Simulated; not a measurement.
# Hf2TiN3: what a guessed cell relaxes into, part 4 of 4

The task: take a trial cell of Hf2TiN3 to zero force and stress.

DFT PBE, scalar-relativistic, plane waves, PAW. The steps go on from the part before.

## Step 5: The same system, input altered

input.yaml reads:

```yaml
crystal:
  lattice:
    - [3.1553469369, 0.0, 0.0]
    - [-1.5776734684, 2.7326106051, 0.0]
    - [0.0, 0.0, 7.7095020273]
  atoms:
    - { symbol: Hf, position: [0.6666666667, 0.3333333333, 0.8257366654] }
    - { symbol: Hf, position: [0.3333333333, 0.6666666667, 0.1742633346] }
    - { symbol: Ti, position: [0.0, 0.0, 0.5] }
    - { symbol: "N", position: [0.0, 0.0, 0.0] }
    - { symbol: "N", position: [0.6666666667, 0.3333333333, 0.3426788817] }
    - { symbol: "N", position: [0.3333333333, 0.6666666667, 0.6573211183] }
basis:
  ecutwfc: 420
kpoints:
  mp_grid: { grid: [12, 12, 6] }
hamiltonian:
  xc: pbe
scf:
  occupations: { method: gaussian, width: 1.0 }
  max_iter: 60
output:
  forces: true
  eigenvalues: true
  stress: true
relax:
  adjacent_minimum: "off"
  f_tol: 0.01
  max_steps: 80
  cell: { stress_tol: 0.05 }
```

Launch:

```bash
$ dft run input.yaml --threads 1 --pin off --max-ram 2560MiB --backend cpu --events-out ev --progress --plain --runs-dir out
```

Output, shortened:

```text
Warning: RAYON_NUM_THREADS=1 ignored (pool sized by the plan → 1); use --threads N
[...]
band count auto-derived: 52 (N_el = 79.0; filled up to band 40; 48 by the electrons, moments and atoms)
[...]
Pseudopotentials: kind: paw
Pseudopotential: Hf, paw, valence charge 26, recommended cutoff 420 eV (normal), Hf.paw
Pseudopotential: Ti, paw, valence charge 12, recommended cutoff 420 eV (normal), Ti.paw
[...]
  atoms:
    - { symbol: Hf, position: [0.6666666666666666, 0.3333333333333333, 0.8252371499414998] }
    - { symbol: Hf, position: [0.3333333333333333, 0.6666666666666665, 0.17476285005850026] }
    - { symbol: Ti, position: [1.0507232050007705e-35, 1.4285555802627108e-35, 0.5] }
    - { symbol: N, position: [-8.546252955612375e-36, -1.2694872929521544e-35, 1.1719327749123232e-21] }
    - { symbol: N, position: [0.6666666666666666, 0.3333333333333333, 0.3416488842658132] }
    - { symbol: N, position: [0.3333333333333333, 0.6666666666666665, 0.6583511157341866] }
```

Run time: 2.3 min. Hardware: 1 thread of Intel Xeon at 2.70GHz, shared host; peak memory 0.59 GiB.

## Step 6: Can this result be trusted?

This run ends as converged. Convergence says nothing about whether the input makes sense.

Look at the input: scf.occupations.width is 1.0. A smearing of this width stands for electrons at many thousands of kelvin; it empties bonding states and fills antibonding ones.

The way back: set scf.occupations.width to 0.1.

```
    run     ending        energy change  pressure (GPa)  gap (eV)  force (eV/Å)  cycles     time
 step 4  converged                    0             0.0      0.00          0.00       -  2.2 min
altered  converged  +0.4 meV/atom (σ→0)             0.0      0.00          0.00       -  2.3 min
```

Changing the smearing moves the energy by +0.4 meV/atom (σ→0 values), and the final volume goes from 66.53 to 66.98 Å³.

## Step 7: Results

What follows sums up all 4 parts. Changes of volume or cell count from the first structure of part 1.

| quantity | value |
| --- | --- |
| symmetry at the end (tolerance 0.05 Å) | space group P-3m1 (No. 164) |
| conventional cell | a = 3.164 Å, b = 3.164 Å, c = 7.674 Å, α = 90.00°, β = 90.00°, γ = 120.00° |
| volume | 11.09 Å³/atom |
| energy over the elements (uncorrected; H, N, O, F and Cl as molecules) | -1.66 eV/atom |
| gap on the mesh | none (metal) |

**Reading.** The space group P-3m1 (No. 164) is kept, and the volume per atom shrinks by 21.2 % from the first guess. It lies below the elements, which doesn't yet make it stable: competing phases were not computed in this session. No finished test with a distortion of lower symmetry is shown, so the end may be a saddle point. The runs treat Hf without spin-orbit coupling. A spin-polarised run here lost its starting moments, which speaks against magnetism, though one start doesn't rule it out. Other magnetic orders were not searched.
